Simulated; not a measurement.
# ScF3: lattice vibrations and screening

This session takes ScF3 and sets out to find the equilibrium cell, tighten the relaxation for response calculations and get the zone-centre modes.

Computed with an electronic-structure code (DFT r2SCAN, scalar-relativistic, plane waves, PAW, unless a step's input says otherwise).

## Step 1: The structure to begin with

Symmetry: R32, No. 155, trigonal system. The conventional cell has a = 5.714 Å, b = 5.714 Å, c = 6.993 Å, α = 90.00°, β = 90.00°, γ = 120.00°. Around Sc (site symmetry 32) lie 6 F at 2.02 Å. F (site symmetry 2) has 2 Sc at 2.02 Å as nearest neighbours.

As a file:

```cif
data_structure
_symmetry_space_group_name_H-M 'P 1'
_symmetry_Int_Tables_number 1
_cell_length_a 4.0393
_cell_length_b 4.0393
_cell_length_c 4.0393
_cell_angle_alpha 90.024
_cell_angle_beta 90.024
_cell_angle_gamma 90.024
_cell_volume 65.91
loop_
_atom_site_label
_atom_site_type_symbol
_atom_site_fract_x
_atom_site_fract_y
_atom_site_fract_z
_atom_site_occupancy
Sc1 Sc 0.00000 0.00000 0.00000 1
F1 F 0.50000 0.00193 0.99807 1
F2 F 0.00193 0.99807 0.50000 1
F3 F 0.99807 0.50000 0.00193 1
```

Source of the structure: the Materials Project (structure only).

## Step 2: A first look at the start

Input file input.yaml:

```yaml
crystal:
  lattice:
    - [2.8568377683, 1.6493960546, 2.3311475933]
    - [-2.8568377683, 1.6493960546, 2.3311475933]
    - [0.0, -3.2987921091, 2.3311475933]
  atoms:
    - { symbol: Sc, position: [0.0, 0.0, 0.0] }
    - { symbol: F, position: [0.5, 0.00193025, 0.99806975] }
    - { symbol: F, position: [0.00193025, 0.99806975, 0.5] }
    - { symbol: F, position: [0.99806975, 0.5, 0.00193025] }
basis:
  ecutwfc: 500
kpoints:
  mp_grid: { grid: [6, 6, 6] }
hamiltonian:
  xc: r2scan
scf:
  occupations: { method: gaussian, width: 0.1 }
output:
  forces: true
  stress: true
  eigenvalues: true
```

Run with:

```console
dft run input.yaml --threads 4 --pin off --max-ram 10240MiB --backend cpu --events-out ev --progress --plain --runs-dir out
```

The log of the run, cut to the lines that bear on the results:

```text
[...]
SCF converged after 6 iterations
Free energy (F): -4578.200860 eV
[...]
E sigma→0 (E₀):  -4578.200860 eV
Fermi energy:    2.518013 eV
[...]
--- Forces (eV/Å), atoms counted from 1 ---
  atom   1  Sc     0.00000000     0.00000000    -0.00000000
  atom   2  F      0.00715714    -0.01239653     0.00000000
  atom   3  F     -0.01431428     0.00000000     0.00000000
  atom   4  F      0.00715714     0.01239653    -0.00000000
[...]
--- Stress (GPa, compression-positive) ---
       -0.660878      -0.000000       0.000000
       -0.000000      -0.660878       0.000000
        0.000000       0.000000      -0.631431
  P = ⅓ Tr σ = -0.6511 GPa (-6.511 kbar)
--- Band table (eV; the first three rows and the last of 32) ---
  k-point 0: bands = ["-48.6782", "-26.3296", "-26.3294", "-26.3294", "-22.1014", "-21.8546", "-21.8546", "-2.6558", "-2.6558", "-2.6544", "-1.5197", "-1.5180", "-1.5180", "-1.4739", "-1.4739", "-1.4717", "5.9893", "5.9902", "5.9902", "7.6008"]
[...]
```

Wall time 4.4 s (4 threads of Arm Neoverse N1, shared host); peak memory 0.49 GiB.

The probe gives pressure -0.7 GPa, largest force 0.01 eV/Å, gap on this mesh 6.94 eV.

## Step 3: The relaxation

Edit input.yaml of step 2 so:

```diff
@@ -17,3 +17,3 @@
 scf:
-  occupations: { method: gaussian, width: 0.1 }
+  occupations: { method: gaussian, width: 0.02 }
 output:
@@ -22 +22,10 @@
   eigenvalues: true
+  write_density: true
+  write_potential: true
+  elf: true
+  volumetric_format: npy
+relax:
+  adjacent_minimum: "off"
+  f_tol: 0.005
+  max_steps: 80
+  cell: { stress_tol: 0.05 }
```

Run with:

```console
dft run input.yaml --threads 4 --pin off --max-ram 10240MiB --backend cpu --events-out ev --progress --plain --runs-dir out
```

The log of the run:

```text
Warning: RAYON_NUM_THREADS=4 ignored (pool sized by the plan → 4); use --threads N
Engine: dft, aarch64-unknown-linux-gnu
Pseudopotentials: kind: paw
Pseudopotential: Sc, paw, valence charge 11, recommended cutoff 500 eV (meta_gga), Sc.paw
Pseudopotential: F, paw, valence charge 7, recommended cutoff 500 eV (meta_gga), F.paw
Functional definition: r2SCAN
  parameter k0 = 0.174
  parameter k1 = 0.065
  parameter a1 = 4.9479
  exchange = r2scan_x(k0 = k0, k1 = k1, a1 = a1)
  correlation = r2scan_c
Crystal: 4 atoms, lattice volume = 65.907 Å³
Basis set: ecut = 500 eV, 1743 PW (Γ), exchange–correlation on 120×120×120 points (64 copies of the dense FFT grid, shifted against one another)
Bands: 20, of which v1, the nominal top of the filled ones, is band 16 counted from 1 (15 counted from 0)
Symmetry: 6 space group operations
Space group: R32 (ITA 155), of the structure as read, at distance tolerance 4.0e-5 Å
k-points: 32 of 216 (time reversal used)
Non-local potential: Sc, projectors of the file, l = 0: 3, l = 1: 2, l = 2: 3, l = 3: 1
Non-local potential: F, projectors of the file, l = 0: 2, l = 1: 2, l = 2: 1
PAW form: soft (Blöchl's): semilocal exchange-correlation on the pseudo side does not see the compensation charge
PAW frozen core: Sc, regenerated for the run's functional (the file was generated under x = pbe(κ = 0.804, μ = 0.2195149727645171), c = pbe(β = 0.06672455060314922))
PAW frozen core: F, regenerated for the run's functional (the file was generated under x = pbe(κ = 0.804, μ = 0.2195149727645171), c = pbe(β = 0.06672455060314922))
PAW one-centre angular grid: Sc, 590 points (default); XC on 160 Gauss nodes
PAW one-centre angular grid: F, 302 points (default); XC on 160 Gauss nodes
Initial density: superposition of atomic densities (neutral atoms: chi_scale 0, normalization atom), corrected by the library's trained network
Initial wavefunctions: pseudopotential atomic-orbital guess
Functional: x = r2scan, c = r2scan; τ floored in thin density (d = 2e-4 eV/Å³)
SCF iter   1: F=—  HF=-4578.163614 eV  |F-HF|=—  |Δ(HF+E_count)|=         —  Δρ=1.31e-2  dr2=1.14e-1  dr2_τ=1.18e-1  ethr=1.77e-3  ⟨swp⟩=6.4  Hψ=2849  notcnv=0
preconditioner: auto → Resta (q_TF=auto, 2.419 Å⁻¹)  ε∞=2.8  [insulator: Δε(μ)=7.484 eV  Ē_g=18.577 eV  σ=0.020 eV  W_gap=1.00  n_scr=18 (ndim 8)  ℏωp=25.1 eV  f_vac=0.298  D(μ)=0.00/eV (n_scr^D=0)  ε∞_Penn≈2.8]
SCF iter   2: F=—  HF=-4578.201891 eV  |F-HF|=—  |Δ(HF+E_count)|=   3.83e-2  Δρ=5.37e-3  dr2=6.35e-3  dr2_τ=2.80e-3  ethr=3.57e-4  ⟨swp⟩=2.1  Hψ=1387  notcnv=0
SCF iter   3: F=—  HF=-4578.201064 eV  |F-HF|=—  |Δ(HF+E_count)|=   8.27e-4  Δρ=2.04e-3  dr2=1.51e-3  dr2_τ=2.40e-4  ethr=1.99e-5  ⟨swp⟩=3.0  Hψ=1248  notcnv=0
SCF iter   4: F=—  HF=-4578.200836 eV  |F-HF|=—  |Δ(HF+E_count)|=   2.28e-4  Δρ=3.50e-4  dr2=3.29e-5  dr2_τ=1.08e-5  ethr=4.73e-6  ⟨swp⟩=2.0  Hψ=1247  notcnv=0
SCF iter   5: F=—  HF=-4578.200858 eV  |F-HF|=—  |Δ(HF+E_count)|=   2.18e-5  Δρ=4.14e-5  dr2=1.01e-6  dr2_τ=1.49e-7  ethr=1.03e-7  ⟨swp⟩=2.0  Hψ=1011  notcnv=0
SCF iter   6: F=-4578.200860 eV  HF=-4578.200860 eV  |F-HF|=1.46e-7  |Δ(HF+E_count)|=   1.98e-6  Δρ=1.12e-5  dr2=9.50e-8  dr2_τ=6.76e-9  ethr=3.13e-10  ⟨swp⟩=8.8  Hψ=4359  notcnv=0
SCF 1 converged in 6 iterations: F = -4578.200860 eV  dr2 = 9.50e-8
relax step   1: F+E_penalty+E_count = -4578.20085996 eV  Δ(F+E_penalty+E_count) = +0.000e0 eV  max|allowed force component| = 1.431e-2 eV/Å  Δτ_max = 0.0000 Å  P = -0.651 GPa  Ω = 65.907 Å³  (6 SCF iters, dr2 threshold 1.00e-7 eV, accepted)
Crystal: 4 atoms, lattice volume = 65.604 Å³
Initial density: handed on by an earlier stage of this run
Initial wavefunctions: those handed on with the density
iter 1 solved again at ethr=6.36e-7 eV; its pass at ethr=3.10e-3 eV (dr2=2.04e-4 eV) is discarded
SCF iter   1: F=—  HF=-4578.201218 eV  |F-HF|=—  |Δ(HF+E_count)|=         —  Δρ=4.42e-4  dr2=1.69e-4  dr2_τ=2.13e-3  ethr=6.36e-7  ⟨swp⟩=2.0  Hψ=3747  notcnv=0
preconditioner: auto → Resta (q_TF=auto, 2.421 Å⁻¹)  ε∞=2.9  [insulator: Δε(μ)=6.955 eV  Ē_g=18.212 eV  σ=0.020 eV  W_gap=1.00  n_scr=18 (ndim 8)  ℏωp=25.1 eV  f_vac=0.305  D(μ)=0.00/eV (n_scr^D=0)  ε∞_Penn≈2.9]
SCF iter   2: F=—  HF=-4578.202014 eV  |F-HF|=—  |Δ(HF+E_count)|=   7.96e-4  Δρ=2.14e-4  dr2=4.48e-5  dr2_τ=2.05e-6  ethr=5.29e-7  ⟨swp⟩=2.0  Hψ=1152  notcnv=0
SCF iter   3: F=—  HF=-4578.202006 eV  |F-HF|=—  |Δ(HF+E_count)|=   7.61e-6  Δρ=1.06e-4  dr2=6.73e-6  dr2_τ=6.29e-7  ethr=1.40e-7  ⟨swp⟩=3.0  Hψ=1158  notcnv=0
SCF iter   4: F=—  HF=-4578.202007 eV  |F-HF|=—  |Δ(HF+E_count)|=   1.23e-6  Δρ=3.70e-5  dr2=1.20e-6  dr2_τ=9.25e-8  ethr=2.10e-8  ⟨swp⟩=2.8  Hψ=1104  notcnv=0
SCF iter   5: F=-4578.202009 eV  HF=-4578.202008 eV  |F-HF|=3.08e-7  |Δ(HF+E_count)|=   1.04e-6  Δρ=1.43e-5  dr2=1.14e-7  dr2_τ=1.37e-8  ethr=1.25e-9  ⟨swp⟩=9.0  Hψ=4314  notcnv=0
SCF 2 converged in 5 iterations: F = -4578.202009 eV  dr2 = 1.14e-7
relax step   2: F+E_penalty+E_count = -4578.20200866 eV  Δ(F+E_penalty+E_count) = -1.149e-3 eV  max|allowed force component| = 1.036e-2 eV/Å  Δτ_max = 0.0028 Å  P = -0.206 GPa  Ω = 65.604 Å³  energy of the carried Pulay correction = +2.286e-4 eV  (5 SCF iters, dr2 threshold 4.00e-7 eV, accepted)
Crystal: 4 atoms, lattice volume = 65.449 Å³
Basis set: ecut = 500 eV, 1647 PW (Γ), exchange–correlation on 120×120×120 points (64 copies of the dense FFT grid, shifted against one another)
iter 1 solved again at ethr=2.35e-7 eV; its pass at ethr=3.10e-3 eV (dr2=7.51e-5 eV) is discarded
SCF iter   1: F=—  HF=-4578.201647 eV  |F-HF|=—  |Δ(HF+E_count)|=         —  Δρ=4.02e-4  dr2=6.54e-5  dr2_τ=3.01e-3  ethr=2.35e-7  ⟨swp⟩=2.0  Hψ=3652  notcnv=0
preconditioner: auto → Resta (q_TF=auto, 2.422 Å⁻¹)  ε∞=2.9  [insulator: Δε(μ)=6.976 eV  Ē_g=18.235 eV  σ=0.020 eV  W_gap=1.00  n_scr=18 (ndim 8)  ℏωp=25.1 eV  f_vac=0.304  D(μ)=0.00/eV (n_scr^D=0)  ε∞_Penn≈2.9]
SCF iter   2: F=—  HF=-4578.202305 eV  |F-HF|=—  |Δ(HF+E_count)|=   6.58e-4  Δρ=1.57e-4  dr2=1.57e-5  dr2_τ=1.69e-6  ethr=2.04e-7  ⟨swp⟩=2.0  Hψ=1234  notcnv=0
SCF iter   3: F=—  HF=-4578.202305 eV  |F-HF|=—  |Δ(HF+E_count)|=   4.30e-7  Δρ=5.74e-5  dr2=2.36e-6  dr2_τ=2.69e-7  ethr=4.90e-8  ⟨swp⟩=2.6  Hψ=1175  notcnv=0
SCF iter   4: F=—  HF=-4578.202306 eV  |F-HF|=—  |Δ(HF+E_count)|=   1.39e-6  Δρ=2.26e-5  dr2=3.40e-7  dr2_τ=2.88e-8  ethr=7.39e-9  ⟨swp⟩=3.0  Hψ=1106  notcnv=0
SCF iter   5: F=-4578.202307 eV  HF=-4578.202307 eV  |F-HF|=8.69e-8  |Δ(HF+E_count)|=   2.94e-7  Δρ=1.36e-5  dr2=7.99e-8  dr2_τ=9.64e-9  ethr=3.48e-10  ⟨swp⟩=8.9  Hψ=4267  notcnv=0
SCF 3 converged in 5 iterations: F = -4578.202307 eV  dr2 = 7.99e-8
relax step   3: F+E_penalty+E_count = -4578.20230678 eV  Δ(F+E_penalty+E_count) = -2.981e-4 eV  max|allowed force component| = 5.386e-3 eV/Å  Δτ_max = 0.0039 Å  P = +0.025 GPa  Ω = 65.449 Å³  energy of the carried Pulay correction = +3.460e-4 eV  (5 SCF iters, dr2 threshold 1.11e-7 eV, accepted)
Crystal: 4 atoms, lattice volume = 65.466 Å³
iter 1 solved again at ethr=8.23e-8 eV; its pass at ethr=3.10e-3 eV (dr2=2.63e-5 eV) is discarded
SCF iter   1: F=—  HF=-4578.201678 eV  |F-HF|=—  |Δ(HF+E_count)|=         —  Δρ=3.74e-4  dr2=2.55e-5  dr2_τ=2.97e-3  ethr=8.23e-8  ⟨swp⟩=2.0  Hψ=3385  notcnv=0
preconditioner: auto → Resta (q_TF=auto, 2.421 Å⁻¹)  ε∞=2.9  [insulator: Δε(μ)=6.983 eV  Ē_g=18.239 eV  σ=0.020 eV  W_gap=1.00  n_scr=18 (ndim 8)  ℏωp=25.1 eV  f_vac=0.306  D(μ)=0.00/eV (n_scr^D=0)  ε∞_Penn≈2.9]
SCF iter   2: F=—  HF=-4578.202328 eV  |F-HF|=—  |Δ(HF+E_count)|=   6.50e-4  Δρ=1.28e-4  dr2=4.59e-6  dr2_τ=1.41e-6  ethr=7.96e-8  ⟨swp⟩=2.0  Hψ=1216  notcnv=0
SCF iter   3: F=—  HF=-4578.202329 eV  |F-HF|=—  |Δ(HF+E_count)|=   1.06e-6  Δρ=5.52e-5  dr2=1.11e-6  dr2_τ=2.71e-7  ethr=1.43e-8  ⟨swp⟩=1.1  Hψ=676  notcnv=0
SCF iter   4: F=—  HF=-4578.202329 eV  |F-HF|=—  |Δ(HF+E_count)|=   2.70e-7  Δρ=1.54e-5  dr2=8.72e-8  dr2_τ=1.02e-8  ethr=3.48e-9  ⟨swp⟩=2.0  Hψ=1017  notcnv=0
SCF iter   5: F=—  HF=-4578.202329 eV  |F-HF|=—  |Δ(HF+E_count)|=   4.15e-9  Δρ=6.47e-6  dr2=9.69e-9  dr2_τ=2.30e-9  ethr=2.72e-10  ⟨swp⟩=2.0  Hψ=1013  notcnv=0
SCF iter   6: F=-4578.202329 eV  HF=-4578.202329 eV  |F-HF|=4.01e-10  |Δ(HF+E_count)|=   1.98e-8  Δρ=1.04e-6  dr2=4.22e-10  dr2_τ=1.26e-10  ethr=5.67e-12  ⟨swp⟩=6.9  Hψ=3167  notcnv=0
SCF 4 converged in 6 iterations: F = -4578.202329 eV  dr2 = 4.22e-10
relax step   4: F+E_penalty+E_count = -4578.20232949 eV  Δ(F+E_penalty+E_count) = -2.271e-5 eV  max|allowed force component| = 3.970e-4 eV/Å  Δτ_max = 0.0040 Å  P = -0.000 GPa  Ω = 65.466 Å³  energy of the carried Pulay correction = +3.335e-4 eV  (6 SCF iters, dr2 threshold 1.81e-9 eV, accepted)
Initial wavefunctions: pseudopotential atomic-orbital guess (no wavefunctions were taken with the density)
iter 1 solved again at ethr=1.95e-7 eV; its pass at ethr=3.10e-3 eV (dr2=6.23e-5 eV) is discarded
SCF iter   1: F=—  HF=-4578.201906 eV  |F-HF|=—  |Δ(HF+E_count)|=         —  Δρ=3.60e-5  dr2=8.55e-8  dr2_τ=3.40e-7  ethr=1.95e-7  ⟨swp⟩=3.0  Hψ=4283  notcnv=0
preconditioner: auto → Resta (q_TF=auto, 2.421 Å⁻¹)  ε∞=2.9  [insulator: Δε(μ)=6.983 eV  Ē_g=18.239 eV  σ=0.020 eV  W_gap=1.00  n_scr=18 (ndim 8)  ℏωp=25.1 eV  f_vac=0.304  D(μ)=0.00/eV (n_scr^D=0)  ε∞_Penn≈2.9]
SCF iter   2: F=—  HF=-4578.201905 eV  |F-HF|=—  |Δ(HF+E_count)|=   3.69e-7  Δρ=1.81e-5  dr2=2.45e-8  dr2_τ=3.90e-8  ethr=2.67e-10  ⟨swp⟩=2.1  Hψ=1044  notcnv=0
SCF iter   3: F=—  HF=-4578.201905 eV  |F-HF|=—  |Δ(HF+E_count)|=   4.69e-8  Δρ=4.72e-6  dr2=5.53e-9  dr2_τ=1.73e-9  ethr=7.65e-11  ⟨swp⟩=2.0  Hψ=1024  notcnv=0
SCF iter   4: F=—  HF=-4578.201905 eV  |F-HF|=—  |Δ(HF+E_count)|=  3.05e-10  Δρ=4.56e-7  dr2=6.26e-11  dr2_τ=2.99e-11  ethr=1.73e-11  ⟨swp⟩=2.5  Hψ=1004  notcnv=0
SCF iter   5: F=-4578.201905 eV  HF=-4578.201905 eV  |F-HF|=3.64e-12  |Δ(HF+E_count)|=  5.00e-11  Δρ=8.06e-8  dr2=3.68e-12  dr2_τ=5.72e-13  ethr=1.00e-12  ⟨swp⟩=5.0  Hψ=2598  notcnv=0
SCF 5 converged in 5 iterations: F = -4578.201905 eV  dr2 = 3.68e-12
relax step   5: F+E_penalty+E_count = -4578.20190546 eV  Δ(F+E_penalty+E_count) = +4.240e-4 eV  max|allowed force component| = 3.700e-4 eV/Å  Δτ_max = 0.0000 Å  P = +0.004 GPa  Ω = 65.466 Å³  stress off target by 4.65e-3 GPa  SCF on the basis re-selected at this cell (its energy is not comparable with the rows above)  (5 SCF iters)
basis re-selected at this cell: Δ(F+E_penalty+E_count) = +4.240e-4 eV, ΔP = +0.005 GPa vs the last step (what re-selecting the basis moved, of the pressure what is left beyond the Pulay correction that the steps carried, after the strain that the cell walked since its last selection, with what the two solves' SCF thresholds leave and, on support functions, any second-order correction that the steps lacked; it is no measure of the basis error at this ecutwfc). This SCF's stress stands 4.65e-3 GPa from its target on what of the cell is left free (relax.cell.stress_tol is 5.00e-2 GPa) and its largest allowed force component is 3.70e-4 eV/Å (relax.f_tol is 5.00e-3 eV/Å): within both
SCF converged after 5 iterations
Free energy (F): -4578.201905 eV
Harris-Foulkes:  -4578.201905 eV  (|F-HF|=3.64e-12)
Internal energy: -4578.201905 eV  (E = F + TS)
E sigma→0 (E₀):  -4578.201905 eV
Fermi energy:    2.586308 eV
--- Per-component energies (eV) ---
  E_band       = -425.398048
  E_kinetic    = 886.577677
  E_local      = -3385.765208  (includes V_loc(G=0)·N_el)
  E_nonlocal   = 293.668594
  E_hartree    = 1282.095727
  E_xc         = -339.746441
  E_vxc        = -493.388753  (∫ρ·V_xc dr)
  E_paw        = -1571.196198  (= ΣΔE_a)
  E_vpaw       = -326.303325  (= ΣTr[D̂ρ^β])
  E_aug_tail   = 0.003330  (compensation charges beyond the density's cutoff)
  E_vtau       = 35.618083  (kinetic-family band-sum trace: ∫τ·v_τ [+ j·A + Jᵃ·Aᵃ] dr)
  E_ewald      = -1743.506720
  E_core_change = -0.332666  (= ΣΔE_core)
  E_smearing   = -0.000000  (= −TS)
  E_closure    = 0.000000  (closes the sum)
  Σ components = -4578.201905   (vs F -4578.201905, Δ=0.00e0)
--- Forces (eV/Å), atoms counted from 1 ---
  atom   1  Sc     0.00000000     0.00000000     0.00000000
  atom   2  F      0.00018498    -0.00032039     0.00000000
  atom   3  F     -0.00036996     0.00000000    -0.00000000
  atom   4  F      0.00018498     0.00032039    -0.00000000
  max |Σ_I F_I| component: 1.08e-19 eV/Å
--- Stress (GPa, compression-positive) ---
        0.004645      -0.000000      -0.000000
       -0.000000       0.004645      -0.000000
       -0.000000      -0.000000       0.004105
  P = ⅓ Tr σ = 0.0045 GPa (0.045 kbar)
--- Band table (eV; the first three rows and the last of 32) ---
  k-point 0: bands = ["-48.5779", "-26.2355", "-26.2355", "-26.2355", "-22.0641", "-21.8165", "-21.8165", "-2.6057", "-2.6057", "-2.6057", "-1.4749", "-1.4749", "-1.4748", "-1.4247", "-1.4247", "-1.4247", "6.0778", "6.0778", "6.0778", "7.6937"]
  k-point 1: bands = ["-48.5768", "-26.3682", "-26.2345", "-26.2345", "-22.0098", "-21.8154", "-21.6366", "-2.8741", "-2.5733", "-2.5733", "-1.6875", "-1.5799", "-1.5799", "-1.5034", "-1.4389", "-1.4389", "6.0870", "6.2872", "6.2872", "7.7221"]
  k-point 2: bands = ["-48.5746", "-26.6038", "-26.2325", "-26.2325", "-21.9821", "-21.8132", "-21.2178", "-3.5305", "-2.4805", "-2.4805", "-1.9943", "-1.8372", "-1.8372", "-1.5597", "-1.4373", "-1.4373", "6.1055", "6.7060", "6.7060", "7.7347"]
  k-point 31: bands = ["-48.5644", "-26.7000", "-26.7000", "-26.7000", "-20.9993", "-20.9993", "-20.9993", "-3.9196", "-3.8270", "-3.8270", "-3.0680", "-3.0679", "-3.0679", "-0.9052", "-0.9052", "-0.9052", "7.6023", "7.6023", "7.6023", "10.5013"]
--- Relaxed structure (4 steps of the walk, 4 accepted, 1 SCFs on fresh bases) ---
  F+E_penalty+E_count = -4578.20190546 eV   max|allowed force component| = 3.700e-4 eV/Å   (the final SCF, on the basis selected at the relaxed cell)
  cell:  # Å, volume = 65.4658 Å³
    - [2.849843534161267, 1.6453579316129587, 2.32692126383278]
    - [-2.849843534161267, 1.6453579316129587, 2.32692126383278]
    - [1.0849101171402041e-33, -3.2907158631760076, 2.326921263868071]
  atoms:
    - { symbol: Sc, position: [-4.597114562219494e-20, 6.788223987769488e-20, -2.1911094255505823e-20] }
    - { symbol: F, position: [0.5, 5.202855976471632e-5, 0.9999479714402353] }
    - { symbol: F, position: [5.202855976466081e-5, 0.9999479714402353, 0.5000000000000001] }
    - { symbol: F, position: [0.9999479714402351, 0.4999999999999998, 5.202855976482734e-5] }
```

It took 25 s on 4 threads of Arm Neoverse N1, shared host; peak memory 0.52 GiB.

The steps of the relaxation:

```
step  E - E(step 1) (eV/cell)  largest force component (eV/Å)  pressure (GPa)  volume (Å³)
   1                   0.0000                          0.0143           -0.65        65.91
   2                  -0.0011                          0.0104           -0.21        65.60
   3                  -0.0014                          0.0054            0.02        65.45
   4                  -0.0015                          0.0004            0.00        65.47
   5                  -0.0010                          0.0004            0.00        65.47
```

Step 1 is the start. Step 5 repeats the geometry before it on a plane-wave basis chosen anew for that cell, so its energy need not be comparable with the rows above.

Lengths and angles in the start's conventional setting:

|  | before | after | change |
| --- | --- | --- | --- |
| a (Å) | 5.714 | 5.700 | -0.2 % |
| b (Å) | 5.714 | 5.700 | -0.2 % |
| c (Å) | 6.993 | 6.981 | -0.2 % |
| volume (Å³/atom) | 16.48 | 16.37 | -0.7 % |
| shortest distance (Å) | 2.020 | 2.015 | -0.2 % |
| space group (0.01 Å) | R32 | Pm-3m | changed |

Density in a lattice plane of the grid's cell (edges 4.03 and 4.03 Å, at 0.000 of the third edge), which holds Sc and F.

Ten even steps from ' ' (0.01 e/Å³) to '@' (13.36 e/Å³):
```
++++==::..        ::==##%%##==::        ..::==++
==----..          ..::--==--::..          ..----
::::..                ......                ..::
                                                
                                                
                                                
......                                      ....
==--::..                                  ..::--
%%##==::                                  ::==##
@@%%++::..                              ..::++%%
%%##==::                                  ::==##
==--::..                                  ..::--
......                                      ....
                                                
                                                
                                                
::::..                ......                ..::
==----..          ..::--==--::..          ..----
++++==::..        ::==##%%##==::        ..::==++
++++==--..      ..::++%%@@%%++::..      ..--==++
```
Columns run along the first of these edges and rows up along the second, over one cell in 24 and 20 even steps from the bottom left corner. Atoms in the plane (fractional): Sc at (1.00, 1.00), F at (0.50, 1.00), F at (0.00, 0.50).

ELF in the same plane.

Ten even steps from ' ' (0.00) to '@' (0.81):
```
::==##@@##==..==@@@@@@######@@@@@@==..==##@@##==
##%%@@@@**::..==%%@@@@@@@@@@@@@@%%==..::**@@@@%%
@@@@%%**==..  --##@@@@@@@@@@@@@@##--  ..==**%%@@
++++==::..    ..==##%%%%@@%%%%##==..    ..::==++
::......        ..--++******++--..        ......
++++++==--..      ..::------::..      ..--==++++
@@@@@@%%##==::                      ::==##%%@@@@
@@@@@@@@@@##==..                  ..==##@@@@@@@@
**##@@@@@@%%**--..              ..--**%%@@@@@@##
++**%%@@@@%%**==..              ..==**%%@@@@%%**
**##@@@@@@%%**--..              ..--**%%@@@@@@##
@@@@@@@@@@##==..                  ..==##@@@@@@@@
@@@@@@%%##==::                      ::==##%%@@@@
++++++==--..      ..::------::..      ..--==++++
::......        ..--++******++--..        ......
++++==::..    ..==##%%%%@@%%%%##==..    ..::==++
@@@@%%**==..  --##@@@@@@@@@@@@@@##--  ..==**%%@@
##%%@@@@**::..==%%@@@@@@@@@@@@@@%%==..::**@@@@%%
::==##@@##==..==@@@@@@######@@@@@@==..==##@@##==
  ..++%%%%==::==@@@@%%**++**%%@@@@==::==%%%%++..
```
Columns run along the first of these edges and rows up along the second, over one cell in 24 and 20 even steps from the bottom left corner. Atoms in the plane (fractional): Sc at (1.00, 1.00), F at (0.50, 1.00), F at (0.00, 0.50).

Both are smooth fields of the valence electrons: close to the nuclei they are not physical.

Outside the cores ELF peaks at 0.82 in the shell around F, 0.6 Å from F.

(Continued in part 2 of 2.)
